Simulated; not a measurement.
# CH₅BrOSn: a spread of methods and bases, part 2 of 2

Gaussian basis; the settings change from run to run. Earlier steps stand in the parts before.

## Step 6: RPBE/def2-SVP

This run has D3(BJ) dispersion, the search for lower states set to full.

in.yaml

```yaml
crystal:
  periodic: [false, false, false]
  atoms:
    - {symbol: C, position_ang: [-0.668105, 0.006445, -1.313067]}
    - {symbol: O, position_ang: [0.292237, -0.731433, -0.594497]}
    - {symbol: Sn, position_ang: [0.668931, -0.300897, 1.270462]}
    - {symbol: Br, position_ang: [1.388203, 2.072220, 1.316215]}
    - {symbol: H, position_ang: [-0.389467, 1.062863, -1.409474]}
    - {symbol: H, position_ang: [-0.736805, -0.419825, -2.317334]}
    - {symbol: H, position_ang: [-1.665285, -0.045961, -0.855030]}
    - {symbol: H, position_ang: [1.967899, -1.295660, 1.707530]}
    - {symbol: H, position_ang: [-0.769107, -0.394253, 2.178296]}
basis:
  gaussian: {orbitals: def2-SVP}
hamiltonian: {xc: {name: RPBE}, dispersion: d3bj}
scf: {lower_state_search: full}
output: {forces: true}
```

Command:

```console
$ dft run in.yaml --threads 4 --pin off --events-out ev --progress --plain --max-ram 10444MiB
```

The program printed (excerpt; [...] marks lines left out):

```text
Functional definition: RPBE
  name "RPBE"
  cite "Hammer, Hansen & Nørskov, Phys. Rev. B 59, 7413 (1999) doi:10.1103/PhysRevB.59.7413"
  cite "Perdew, Burke & Ernzerhof, Phys. Rev. Lett. 77, 3865 (1996) doi:10.1103/PhysRevLett.77.3865"
[...]
1227 factors; their error is unknown
[...]
mean field -79030.29491679 eV, -2904.3097695342 hartree, gradient 2.3e-5 eV, S^2 0.000000; 0 other end points of the search recorded, 0 dependent functions left out
[...]
reference -79030.29495674 eV, -2904.3097710023 hartree; 38, 38 occupied and 73, 73 virtual orbitals, 1227 factors
Total energy: -79031.60265904 eV, -2904.3578281754 hartree
Atom 0 at    -0.668105     0.006445    -1.313067 Å, force     0.192336    -0.118756     0.228471 eV/Å
Atom 1 at     0.292237    -0.731433    -0.594497 Å, force     0.161985    -0.599947    -0.914641 eV/Å
Atom 2 at     0.668931    -0.300897     1.270462 Å, force     0.094703     0.167578     0.769140 eV/Å
Atom 3 at     1.388203     2.072220     1.316215 Å, force     0.128469     0.417420     0.023865 eV/Å
Atom 4 at    -0.389467     1.062863    -1.409474 Å, force     0.107008     0.584780    -0.060026 eV/Å
Atom 5 at    -0.736805    -0.419825    -2.317334 Å, force    -0.070850    -0.208446    -0.574237 eV/Å
Atom 6 at    -1.665285    -0.045961    -0.855030 Å, force    -0.565410     0.018318     0.217422 eV/Å
Atom 7 at     1.967899    -1.295660     1.707530 Å, force     0.275283    -0.230462     0.083668 eV/Å
Atom 8 at    -0.769107    -0.394253     2.178296 Å, force    -0.323525    -0.030484     0.226337 eV/Å
Dipole moment:    -0.224102    -0.231562     0.140834 e Å
```

Run time: 1.4 s. Hardware: 4 threads of Arm Neoverse V1, shared host.

Largest force 1.106 eV/Å, dipole 1.69 D.

## Step 7: B3LYP5/def2-SVP

Options: relativity set to scalar.

in.yaml: that of step 6 with these lines changed.

```diff
@@ -14,4 +14,3 @@
   gaussian: {orbitals: def2-SVP}
-hamiltonian: {xc: {name: RPBE}, dispersion: d3bj}
-scf: {lower_state_search: full}
+hamiltonian: {xc: {name: B3LYP5}, pseudopotentials: {relativity: scalar}}
 output: {forces: true}
```

Launched as before.

The program printed (excerpt; [...] marks lines left out):

```text
Functional definition: B3LYP5
  name "B3LYP5"
  cite "Stephens, Devlin, Chabalowski & Frisch, J. Phys. Chem. 98, 11623 (1994) doi:10.1021/j100096a001"
  cite "Becke, Phys. Rev. A 38, 3098 (1988) doi:10.1103/PhysRevA.38.3098"
  cite "Lee, Yang & Parr, Phys. Rev. B 37, 785 (1988) doi:10.1103/PhysRevB.37.785"
  cite "Vosko, Wilk & Nusair, Can. J. Phys. 58, 1200 (1980) doi:10.1139/p80-159"
[...]
1176 factors; integrals over basis functions are off by at most 1.4e-3 eV
[...]
mean field -79701.24385084 eV, -2928.9666880751 hartree, gradient 5.3e-5 eV, S^2 0.000000; 0 other end points of the search recorded, 0 dependent functions left out
[...]
reference -79701.24411574 eV, -2928.9666978100 hartree; 38, 38 occupied and 73, 73 virtual orbitals, 1176 factors
Total energy: -79701.24411574 eV, -2928.9666978100 hartree
Relativity: scalar
Atom 0 at    -0.668105     0.006445    -1.313067 Å, force     0.176531    -0.178252     0.046780 eV/Å
Atom 1 at     0.292237    -0.731433    -0.594497 Å, force    -0.060713    -0.266943    -0.658424 eV/Å
Atom 2 at     0.668931    -0.300897     1.270462 Å, force     0.121264    -0.097055     0.682691 eV/Å
Atom 3 at     1.388203     2.072220     1.316215 Å, force     0.160475     0.471263     0.045488 eV/Å
Atom 4 at    -0.389467     1.062863    -1.409474 Å, force     0.037573     0.332081    -0.065803 eV/Å
Atom 5 at    -0.736805    -0.419825    -2.317334 Å, force    -0.064922    -0.097741    -0.337780 eV/Å
Atom 6 at    -1.665285    -0.045961    -0.855030 Å, force    -0.338338     0.015038     0.096578 eV/Å
Atom 7 at     1.967899    -1.295660     1.707530 Å, force     0.151224    -0.140526     0.055684 eV/Å
Atom 8 at    -0.769107    -0.394253     2.178296 Å, force    -0.183094    -0.037865     0.134787 eV/Å
Dipole moment:    -0.228633    -0.220166     0.166521 e Å
```

It took 1.9 s on 4 threads of Arm Neoverse V1, shared host.

Largest force 0.713 eV/Å, dipole 1.72 D.

## Step 8: B2PLYP/def2-mTZVPP

This run has charge -1, multiplicity 2.

in.yaml: that of step 7 with these lines changed.

```diff
@@ -13,4 +13,5 @@
 basis:
-  gaussian: {orbitals: def2-SVP}
-hamiltonian: {xc: {name: B3LYP5}, pseudopotentials: {relativity: scalar}}
-output: {forces: true}
+  gaussian: {orbitals: def2-mTZVPP}
+total_charge: -1
+magnetization: {spin_polarized: true, initial_magnetization: 1}
+hamiltonian: {xc: {name: B2PLYP}}
```

Same command.

The program printed (excerpt; [...] marks lines left out):

```text
Functional definition: B2PLYP
  name "B2PLYP"
  cite "Grimme, J. Chem. Phys. 124, 034108 (2006) doi:10.1063/1.2148954"
  cite "Becke, Phys. Rev. A 38, 3098 (1988) doi:10.1103/PhysRevA.38.3098"
  cite "Lee, Yang & Parr, Phys. Rev. B 37, 785 (1988) doi:10.1103/PhysRevB.37.785"
[...]
1379 factors; integrals over basis functions are off by at most 1.2e-3 eV
[...]
mean field -79016.75069050 eV, -2903.8120283985 hartree, gradient 6.5e-6 eV, S^2 0.752553; 2 other end points of the search recorded, 0 dependent functions left out
15 core orbitals not correlated: weight in the atoms' cores, before any rotation towards them, 1.000 or more for the frozen orbitals, at most 0.000 for the correlated occupied ones
reference -79016.75087242 eV, -2903.8120350840 hartree; 24, 23 occupied and 101, 102 virtual orbitals, 1379 factors
second order -25.16609066 eV of doubles, -0.00000000 eV of singles
Total energy: -79023.54571690 eV, -2904.0617410129 hartree
```

It took 7.5 s on 4 threads of Arm Neoverse V1, shared host; peak memory 0.53 GiB.

⟨S²⟩ 0.753.

## Step 9: PBE/x2c-TZVPPall

Set apart from the defaults: D3(BJ) with three-body dispersion, high accuracy.

in.yaml: that of step 8 with these lines changed.

```diff
@@ -13,5 +13,5 @@
 basis:
-  gaussian: {orbitals: def2-mTZVPP}
-total_charge: -1
-magnetization: {spin_polarized: true, initial_magnetization: 1}
-hamiltonian: {xc: {name: B2PLYP}}
+  gaussian: {orbitals: x2c-TZVPPall}
+hamiltonian: {xc: {name: PBE}, dispersion: d3bjatm}
+accuracy: high
+output: {forces: true}
```

Launched as before.

The program printed (excerpt; [...] marks lines left out):

```text
Functional definition: PBE
  name "PBE"
  cite "Perdew, Burke & Ernzerhof, Phys. Rev. Lett. 77, 3865 (1996) doi:10.1103/PhysRevLett.77.3865"
  parent pbe
[...]
4149 factors; integrals over basis functions are off by at most 6.8e-8 eV
[...]
mean field -242140.42359429 eV, -8898.4964384161 hartree, gradient 2.6e-8 eV, S^2 0.000000; 0 other end points of the search recorded, 0 dependent functions left out
[...]
reference -242140.42359818 eV, -8898.4964385590 hartree; 52, 52 occupied and 188, 188 virtual orbitals, 4149 factors
Total energy: -242140.61492750 eV, -8898.5034697821 hartree
Relativity: scalar
Atom 0 at    -0.668105     0.006445    -1.313067 Å, force    -0.187321     0.154011    -0.088934 eV/Å
Atom 1 at     0.292237    -0.731433    -0.594497 Å, force     0.268732    -0.467539    -0.376193 eV/Å
Atom 2 at     0.668931    -0.300897     1.270462 Å, force     0.061019     0.030733     0.440426 eV/Å
Atom 3 at     1.388203     2.072220     1.316215 Å, force     0.090579     0.306434     0.012852 eV/Å
Atom 4 at    -0.389467     1.062863    -1.409474 Å, force     0.041253     0.229437    -0.031886 eV/Å
Atom 5 at    -0.736805    -0.419825    -2.317334 Å, force    -0.012298    -0.092110    -0.213533 eV/Å
Atom 6 at    -1.665285    -0.045961    -0.855030 Å, force    -0.225875     0.006202     0.079133 eV/Å
Atom 7 at     1.967899    -1.295660     1.707530 Å, force     0.177821    -0.152821     0.044283 eV/Å
Atom 8 at    -0.769107    -0.394253     2.178296 Å, force    -0.213911    -0.014346     0.133851 eV/Å
Dipole moment:    -0.209431    -0.236615     0.133265 e Å
```

It took 18 s on 4 threads of Arm Neoverse V1, shared host; peak memory 1.4 GiB.

Largest force 0.658 eV/Å, dipole 1.65 D.

## Step 10: All runs side by side

| level | charge | multiplicity | geometry | functions | energy (eV) | time |
| --- | --- | --- | --- | --- | --- | --- |
| wB97X-V/STO-3G | 0 | 3 | shaken | 60 | -234712.183 | 6.5 s |
| B2GP-PLYP/x2c-TZVPPall | 0 | 1 | shaken | 240 | -242114.662 | 19 s |
| revPBE/def2-TZVPD | 0 | 1 | shaken | 235 | -79039.672 | 2.1 s |
| wB97/def2-TZVPD | 0 | 1 | shaken | 235 | -79047.721 | 41 s |
| RPBE/def2-SVP | 0 | 1 | relaxed | 111 | -79031.603 | 1.4 s |
| B3LYP5/def2-SVP | 0 | 1 | relaxed | 111 | -79701.244 | 1.9 s |
| B2PLYP/def2-mTZVPP | -1 | 2 | relaxed | 140 | -79023.546 | 7.5 s |
| PBE/x2c-TZVPPall | 0 | 1 | relaxed | 240 | -242140.615 | 18 s |

## Step 11: What came out

This closing draws on all 2 parts.

| quantity | value |
| --- | --- |
| runs | 8 |
| quickest | RPBE/def2-SVP, 1.4 s |
| slowest | wB97/def2-TZVPD, 41 s |
| spread of total energies, same state and geometry | 163109.0 eV |
| dipole, same state and geometry | 1.65 to 1.72 D |

In words: wB97/def2-TZVPD took 28 times as long as RPBE/def2-SVP. The jobs differ in tasks and options as well as level. Total energies at one charge and spin differ by 163109 eV between levels, so only differences within one level mean anything. Some of these runs are scalar-relativistic and others not, which shifts the totals of all-electron atoms past neon by eV; core potentials, where a basis has them, take the core out of the total altogether. At the PBE0-D4/def2-TZVP geometry and in the same state, runs without warnings or point charges leave forces up to 1.11 eV/Å (RPBE/def2-SVP), against 31.8 eV/Å where the atoms were moved. At that geometry and state the dipole changes by 5 % between the lowest and highest value.
